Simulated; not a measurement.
# Cu3Au: LAPW beside PAW, part 2 of 2

Aim: solve Cu3Au at one geometry with all-electron LAPW, PAW on the default files and all-electron PAW on datasets made for the crystal, and see where they agree.

DFT PBE; a database cell (COD). «Crystal datasets» are all-electron PAW datasets made for this crystal.

## (3) PAW on the default files

File input.yaml:

```yaml
crystal:
  lattice:
    - [3.74, 0.0, 0.0]
    - [0.0, 3.74, 0.0]
    - [0.0, 0.0, 3.74]
  atoms:
    - { symbol: Cu, position: [0.0, 0.5, 0.5] }
    - { symbol: Cu, position: [0.5, 0.0, 0.5] }
    - { symbol: Cu, position: [0.5, 0.5, 0.0] }
    - { symbol: Au, position: [0.0, 0.0, 0.0] }
kpoints:
  mp_grid: { grid: [9, 9, 9] }
  band_path:
    path:
      - [0.0, 0.0, 0.0]
      - [0.0, 0.5, 0.0]
      - [0.5, 0.5, 0.0]
      - [0.0, 0.0, 0.0]
      - [0.5, 0.5, 0.5]
      - [0.0, 0.5, 0.0]
      - [0.5, 0.5, 0.5]
      - [0.5, 0.5, 0.0]
    npoints: 14
scf:
  occupations: { method: fermi_dirac, width: 0.08 }
hamiltonian:
  xc: pbe
  pseudopotentials: { kind: paw }
output:
  forces: true
  stress: true
  eigenvalues: true
  efg: { contact_densities: true }
  populations: true
  bader: true
  dos: { projected: true, de: 0.2, e_range: [-14, 8] }
  write_density: true
  write_potential: true
  elf: true
  volumetric_format: npy
```

Run with:

```
dft run input.yaml --threads 1 --pin off --max-ram 4096MiB --backend cpu --events-out ev --progress --plain --runs-dir out
```

Log:

```text
Au: output.efg is read without spin–orbit coupling, which moves field gradients at and beside such atoms by some per cent and up to a factor of two; PAW files take it under magnetization.noncollinear and magnetization.spin_orbit
Engine: dft
Pseudopotentials: kind: paw
Pseudopotential: Cu, paw, valence charge 19, recommended cutoff 420 eV (normal)
Pseudopotential: Au, paw, valence charge 19, recommended cutoff 420 eV (normal)
Functional definition: PBE
  parameter kappa = 0.804
  parameter beta = 0.06672455060314922
  exchange = pbe_x(kappa = kappa, mu = beta*pi^2/3)
  correlation = pbe_c(beta = beta)
Crystal: 4 atoms, lattice volume = 52.314 Å³
Basis set: ecut = 420 eV, 1021 PW (Γ), exchange–correlation on 50×50×50 points (8 copies of the dense FFT grid, shifted against one another)
Bands: 46, of which v1, the nominal top of the filled ones, is band 38 counted from 1 (37 counted from 0)
Symmetry: 48 space group operations
Space group: Pm-3m (ITA 221), of the structure as read, at distance tolerance 3.7e-5 Å
k-points: 35 of 729
Non-local potential: Cu, projectors of the file, l = 0: 3, l = 1: 2, l = 2: 3, l = 3: 1
Non-local potential: Au, projectors of the file, l = 0: 3, l = 1: 2, l = 2: 2, l = 3: 1
PAW form: soft (Blöchl's): semilocal exchange-correlation on the pseudo side does not see the compensation charge
PAW one-centre angular grid: Cu, 590 points (default); XC on 64 Gauss nodes
PAW one-centre angular grid: Au, 590 points (default); XC on 64 Gauss nodes
Initial density: superposition of atomic densities (neutral atoms: chi_scale 0, normalization atom), corrected by the library's trained network
Initial wavefunctions: pseudopotential atomic-orbital guess
Functional: x = pbe(κ = 0.804, μ = 0.2195149727645171), c = pbe(β = 0.06672455060314922)
SCF iter   1: F=—  HF=-33025.007526 eV  |F-HF|=—  |Δ(HF+E_count)|=         —  Δρ=1.32e-3  dr2=7.00e-4  ethr=1.77e-3  ⟨swp⟩=5.6  Hψ=5266  notcnv=0  defer=27
preconditioner: auto → Resta (q_TF=auto, 2.904 Å⁻¹)  ε∞=11.4  [insulator: Δε(μ)=0.216 eV  Ē_g=10.575 eV  σ=0.080 eV  W_gap=0.58  n_scr=18 (ndim 8)  ℏωp=34.1 eV  f_vac=0.000  D(μ)=0.83/eV (n_scr^D=6)  ε∞_Penn≈11.4]
SCF iter   2: F=—  HF=-33025.008030 eV  |F-HF|=—  |Δ(HF+E_count)|=   5.04e-4  Δρ=7.69e-4  dr2=2.74e-4  ethr=9.21e-7  ⟨swp⟩=2.3  Hψ=3246  notcnv=0  defer=42
SCF iter   3: F=—  HF=-33025.008135 eV  |F-HF|=—  |Δ(HF+E_count)|=   1.04e-4  Δρ=3.77e-4  dr2=6.21e-5  ethr=3.60e-7  ⟨swp⟩=2.0  Hψ=2273  notcnv=0  defer=42
SCF iter   4: F=—  HF=-33025.008096 eV  |F-HF|=—  |Δ(HF+E_count)|=   3.89e-5  Δρ=9.86e-5  dr2=6.14e-6  ethr=8.17e-8  ⟨swp⟩=2.1  Hψ=2126  notcnv=0  defer=42
SCF iter   5: F=—  HF=-33025.008094 eV  |F-HF|=—  |Δ(HF+E_count)|=   1.47e-6  Δρ=2.75e-5  dr2=5.18e-7  ethr=8.08e-9  ⟨swp⟩=2.0  Hψ=2028  notcnv=0  defer=42
SCF iter   6: F=-33025.008094 eV  HF=-33025.008094 eV  |F-HF|=4.94e-9  |Δ(HF+E_count)|=   4.62e-9  Δρ=9.71e-6  dr2=4.30e-8  ethr=1.32e-10  ⟨swp⟩=11.4  Hψ=10929  notcnv=0
SCF 1 converged in 6 iterations: F = -33025.008094 eV  dr2 = 4.30e-8
NSCF: frozen V_eff on 99 k-points
SCF converged after 6 iterations
Free energy (F): -33025.008094 eV
Harris-Foulkes:  -33025.008094 eV  (|F-HF|=4.94e-9)
Internal energy: -33024.989198 eV  (E = F + TS)
E sigma→0 (E₀):  -33024.998646 eV
Entropy (-TS):   -0.018896 eV (-4.724 meV/atom)
Fermi energy:    18.221992 eV
--- Per-component energies (eV) ---
  E_band       = -1253.224654
  E_kinetic    = 1505.005587
  E_local      = -14015.792667  (includes V_loc(G=0)·N_el)
  E_nonlocal   = 1249.788947
  E_hartree    = 6179.130722
  E_xc         = -496.912735
  E_vxc        = -622.323942  (∫ρ·V_xc dr)
  E_paw        = -14701.098665  (= ΣΔE_a)
  E_vpaw       = -1728.171086  (= ΣTr[D̂ρ^β])
  E_aug_tail   = 0.002033  (compensation charges beyond the density's cutoff)
  E_ewald      = -12745.112420
  E_smearing   = -0.018896  (= −TS)
  E_closure    = 0.000000  (closes the sum)
  Σ components = -33025.008094   (vs F -33025.008094, Δ=0.00e0)
--- Forces (eV/Å), atoms counted from 1 ---
  atom   1  Cu     0.00000000     0.00000000     0.00000000
  atom   2  Cu     0.00000000    -0.00000000     0.00000000
  atom   3  Cu     0.00000000    -0.00000000     0.00000000
  atom   4  Au    -0.00000000    -0.00000000     0.00000000
  max |Σ_I F_I| component: 1.10e-28 eV/Å
--- Stress (GPa, compression-positive) ---
        5.074465       0.000000       0.000000
        0.000000       5.074465      -0.000000
       -0.000000      -0.000000       5.074465
  P = ⅓ Tr σ = 5.0745 GPa (50.745 kbar)
--- PAW observables at the nuclei: V_zz in 10²¹ V/m², potentials from the cell's mean, atoms counted from 1 ---
  atom   1  Cu V_zz =    +1.635649   η = 0.0000   by run symmetry: allowed
            electrostatic potential = -3764.909256 V   contact ρ = 147557.200040 e/Å³
  atom   2  Cu V_zz =    +1.635649   η = 0.0000   by run symmetry: allowed
            electrostatic potential = -3764.909256 V   contact ρ = 147557.200040 e/Å³
  atom   3  Cu V_zz =    +1.635649   η = 0.0000   by run symmetry: allowed
            electrostatic potential = -3764.909256 V   contact ρ = 147557.200040 e/Å³
  atom   4  Au V_zz =    +0.000000   η = 0.0000   by run symmetry: forbidden
            electrostatic potential = -16456.990511 V   contact ρ = 13078707.491797 e/Å³
--- Band table (eV; the first three rows and the last of 35) ---
  k-point 0: bands = ["-94.2216", "-94.2132", "-94.2132", "-87.8423", "-51.6225", "-51.6225", "-51.6225", "-51.5938", "-51.5938", "-51.5938", "-51.5733", "-51.5733", "-51.5733", "-39.2657", "-39.2657", "-39.2657", "8.4719", "11.7570", "11.7570", "12.5979", "12.5979", "12.5979", "13.6146", "15.0826", "15.0826", "15.0826", "15.9545", "15.9545", "16.5537", "16.5934", "16.5934", "16.7029", "16.7029", "16.7029", "16.8484", "16.8484", "16.8484", "19.4283", "19.4283", "19.4283", "24.2509", "25.7712", "25.7712", "29.2088", "29.2088", "29.2088"]
  k-point 1: bands = ["-94.2213", "-94.2134", "-94.2132", "-87.8423", "-51.6216", "-51.6216", "-51.6210", "-51.5940", "-51.5940", "-51.5938", "-51.5748", "-51.5739", "-51.5739", "-39.2662", "-39.2657", "-39.2657", "8.6216", "11.8133", "11.8291", "12.6286", "12.6341", "12.6341", "13.6509", "15.0422", "15.1119", "15.1119", "15.9031", "15.9725", "16.4690", "16.4690", "16.5081", "16.5289", "16.5619", "16.6975", "16.6975", "16.7030", "16.8482", "18.6081", "19.8878", "19.8878", "24.5951", "25.7180", "26.5298", "28.9690", "29.0834", "29.0834"]
  k-point 2: bands = ["-94.2207", "-94.2140", "-94.2132", "-87.8423", "-51.6193", "-51.6193", "-51.6169", "-51.5946", "-51.5946", "-51.5939", "-51.5791", "-51.5756", "-51.5756", "-39.2676", "-39.2657", "-39.2657", "9.0581", "11.9640", "12.0018", "12.7114", "12.7370", "12.7370", "13.7477", "14.9350", "15.1865", "15.1865", "15.7431", "15.9027", "15.9027", "16.0240", "16.3477", "16.3558", "16.4966", "16.4966", "16.5031", "16.7032", "16.8476", "17.1035", "20.9148", "20.9148", "24.9081", "25.5724", "28.1897", "28.1897", "28.3552", "28.4876"]
  k-point 34: bands = ["-94.2161", "-94.2159", "-94.2159", "-87.8422", "-51.6350", "-51.6176", "-51.6175", "-51.6175", "-51.5776", "-51.5776", "-51.5773", "-51.5756", "-51.5756", "-39.2688", "-39.2687", "-39.2687", "11.7145", "11.7575", "11.7575", "12.8569", "13.7210", "13.7210", "14.9584", "15.0378", "15.0378", "15.2861", "15.2861", "15.3327", "16.1209", "16.1588", "16.1588", "16.5537", "16.5537", "16.5670", "16.5759", "16.6210", "16.6210", "17.5824", "17.5824", "17.6125", "21.0545", "22.4763", "22.4763", "22.9571", "35.9073", "35.9073"]
--- Löwdin populations: 4 sites ---
  site symbol       q [e]
     0     Cu     18.8191
     1     Cu     18.8191
     2     Cu     18.8191
     3     Au     18.8777
  spilling = 0.008751 (of n_electrons = 76.000000)
--- Bader charges: 4 sites ---
  site symbol  charge [e]  shift [e]
     0     Cu      0.1780     0.0024
     1     Cu      0.1780     0.0024
     2     Cu      0.1780     0.0024
     3     Au     -0.5341     0.0071
  estimated error of the sums over rays = 4.1e-4 e
```

Wall time 35 s (1 thread of Arm Neoverse V1, shared host); peak memory 0.44 GiB.

This run gives: pressure 5.07 GPa; no gap; Vzz Cu1 1.64 (η = 0.00), Au4 0 (by symmetry or below 0.004) (10²¹ V/m²).

| atom | Bader charge (e) | basin volume (Å³) |
| --- | --- | --- |
| Cu1 | +0.18 | 11.45 |
| Au4 | -0.53 | 17.97 |

Density in a lattice plane of the grid's cell (edges 3.74 and 3.74 Å, at 0.000 of the third edge), which holds Cu and Au.

Ten even steps from ' ' (0.08 e/Å³) to '@' (57.94 e/Å³):
```
::::....                                  ....::
......                                      ....
..                                              
                                                
                                                
                                                
                        ..                      
                    ..::--::..                  
                  ..--**##**--..                
                  ..==%%@@%%==..                
                  ..--**##**--..                
                    ..::--::..                  
                        ..                      
                                                
                                                
                                                
..                                              
......                                      ....
::::....                                  ....::
::::....                                  ....::
```
Columns run along the first of these edges and rows up along the second, over one cell in 24 and 20 even steps from the bottom left corner. Atoms in the plane (fractional): Cu at (0.50, 0.50), Au at (0.00, 0.00).

ELF in the same plane.

Values, 12 rows by 12 columns:
```
0.68 0.61 0.51 0.36 0.25 0.21 0.19 0.21 0.25 0.36 0.51 0.61
0.55 0.51 0.41 0.30 0.25 0.19 0.17 0.19 0.25 0.30 0.41 0.51
0.39 0.36 0.30 0.25 0.19 0.16 0.16 0.16 0.19 0.25 0.30 0.36
0.26 0.25 0.25 0.19 0.17 0.22 0.26 0.22 0.17 0.19 0.25 0.25
0.21 0.21 0.19 0.16 0.22 0.45 0.67 0.45 0.22 0.16 0.19 0.21
0.19 0.19 0.17 0.16 0.26 0.67 0.90 0.67 0.26 0.16 0.17 0.19
0.21 0.21 0.19 0.16 0.22 0.45 0.67 0.45 0.22 0.16 0.19 0.21
0.26 0.25 0.25 0.19 0.17 0.22 0.26 0.22 0.17 0.19 0.25 0.25
0.39 0.36 0.30 0.25 0.19 0.16 0.16 0.16 0.19 0.25 0.30 0.36
0.55 0.51 0.41 0.30 0.25 0.19 0.17 0.19 0.25 0.30 0.41 0.51
0.68 0.61 0.51 0.36 0.25 0.21 0.19 0.21 0.25 0.36 0.51 0.61
0.79 0.68 0.55 0.39 0.26 0.21 0.19 0.21 0.26 0.39 0.55 0.68
```
Columns run along the first of these edges and rows up along the second, over one cell in 12 and 12 even steps from the bottom left corner. Atoms in the plane (fractional): Cu at (0.50, 0.50), Au at (0.00, 0.00).

Both are smooth fields of the valence electrons: close to the nuclei they are not physical.

## (4) All-electron PAW on datasets made for the crystal

Changes to input.yaml since step 3:

```diff
@@ -22,3 +22,3 @@
       - [0.5, 0.5, 0.0]
-    npoints: 14
+    npoints: 8
 scf:
@@ -27,3 +27,3 @@
   xc: pbe
-  pseudopotentials: { kind: paw }
+  pseudopotentials: { kind: all_electron, datasets: crystal }
 output:
@@ -33,8 +33 @@
   efg: { contact_densities: true }
-  populations: true
-  bader: true
-  dos: { projected: true, de: 0.2, e_range: [-14, 8] }
-  write_density: true
-  write_potential: true
-  elf: true
-  volumetric_format: npy
```

Run with:

```
dft run input.yaml --threads 1 --pin off --max-ram 4096MiB --backend cpu --events-out ev --progress --plain --runs-dir out
```

Log, shortened:

```text
[...]
band count auto-derived: 29 (N_el = 44.0; filled up to band 22; 27 by the electrons, moments and atoms)
Au: output.efg is read without spin–orbit coupling, which moves field gradients at and beside such atoms by some per cent and up to a factor of two; PAW files take it under magnetization.noncollinear and magnetization.spin_orbit
[...]
[... 1 set-up line as earlier in the session ...]
Pseudopotential: Cu, paw, valence charge 19, recommended cutoff 280 eV (normal), Koelling and Harmon's equation, gaussian nucleus
Pseudopotential: Au, paw, valence charge 19, recommended cutoff 280 eV (normal), Koelling and Harmon's equation, gaussian nucleus
[... 1 set-up line as earlier in the session ...]
[...]
Crystal: 4 atoms, lattice volume = 52.314 Å³
Basis set: ecut = 280 eV, 587 PW (Γ), exchange–correlation on 48×48×48 points (8 copies of the dense FFT grid, shifted against one another)
[...]
        0.000000       5.060442       0.000000
        0.000000       0.000000       5.060442
  P = ⅓ Tr σ = 5.0604 GPa (50.604 kbar)
  It holds what live shells' own plane waves past their cutoff add
--- PAW observables at the nuclei: V_zz in 10²¹ V/m², potentials from the cell's mean, atoms counted from 1 ---
  atom   1  Cu V_zz =    +1.645143   η = 0.0000   by run symmetry: allowed
            electrostatic potential = -3764.792073 V   contact ρ = 147628.924083 e/Å³
  atom   2  Cu V_zz =    +1.645143   η = 0.0000   by run symmetry: allowed
            electrostatic potential = -3764.792073 V   contact ρ = 147628.924084 e/Å³
  atom   3  Cu V_zz =    +1.645143   η = 0.0000   by run symmetry: allowed
            electrostatic potential = -3764.792073 V   contact ρ = 147628.924083 e/Å³
  atom   4  Au V_zz =    +0.000000   η = 0.0000   by run symmetry: forbidden
            electrostatic potential = -16456.934171 V   contact ρ = 13070909.999467 e/Å³
--- Band table (eV; the first three rows and the last of 35) ---
[... band rows left out ...]
[...]
```

Run time: 41 s. Hardware: 1 thread of Arm Neoverse V1, shared host; peak memory 0.77 GiB.

Result: pressure 5.06 GPa; no gap; Vzz Cu1 1.65 (η = 0.00), Au4 0 (by symmetry or below 0.004) (10²¹ V/m²).

| atom | contact density (e/Å³) |
| --- | --- |
| Cu1 | 147628.9 |
| Au4 | 1.307091e+07 |

## (5) The methods compared

```
          method  pressure (GPa)  Vzz Cu1 (10²¹ V/m²)  SCF cycles, all passes
            LAPW            5.06                    –                      12
             PAW            5.07                 1.64                       6
crystal datasets            5.06                 1.65                      13
```

## (6) Results

The summary covers parts 1 to 2.

| quantity | value |
| --- | --- |
| pressure | LAPW 5.06, PAW 5.07, crystal datasets 5.06 GPa |
| gap (LAPW) | none |
| Bader charges (PAW) | Cu1 +0.18, Au4 -0.53 e |

The pressure of 5.1 GPa pushes the cell to expand, with the atoms held in place. Bands cross the Fermi level: the crystal is a metal at this level. Cu 4s carries the largest share, 36 %, of the projected states within 0.3 eV of the Fermi level. The projection holds only the free atom's occupied shells (Cu 4s, Cu 3d, Au 6s, Au 5d in this range). The field gradient at Cu1, the largest by crystal datasets, is 1.64 by PAW and 1.65 by crystal datasets (10²¹ V/m²), within 5 %. Spin–orbit coupling is left out, which moves gradients at and beside heavy atoms by some per cent and at worst by a factor of two. PAW lies +0.01 GPa from LAPW in pressure. The price, with the outputs that each input asks for: 98 s for LAPW against 35 s for PAW, about 2.8 to one. Spin-orbit coupling is left out, though the cell holds Au; in elements this heavy it can shift bands and gaps by tenths of an eV.
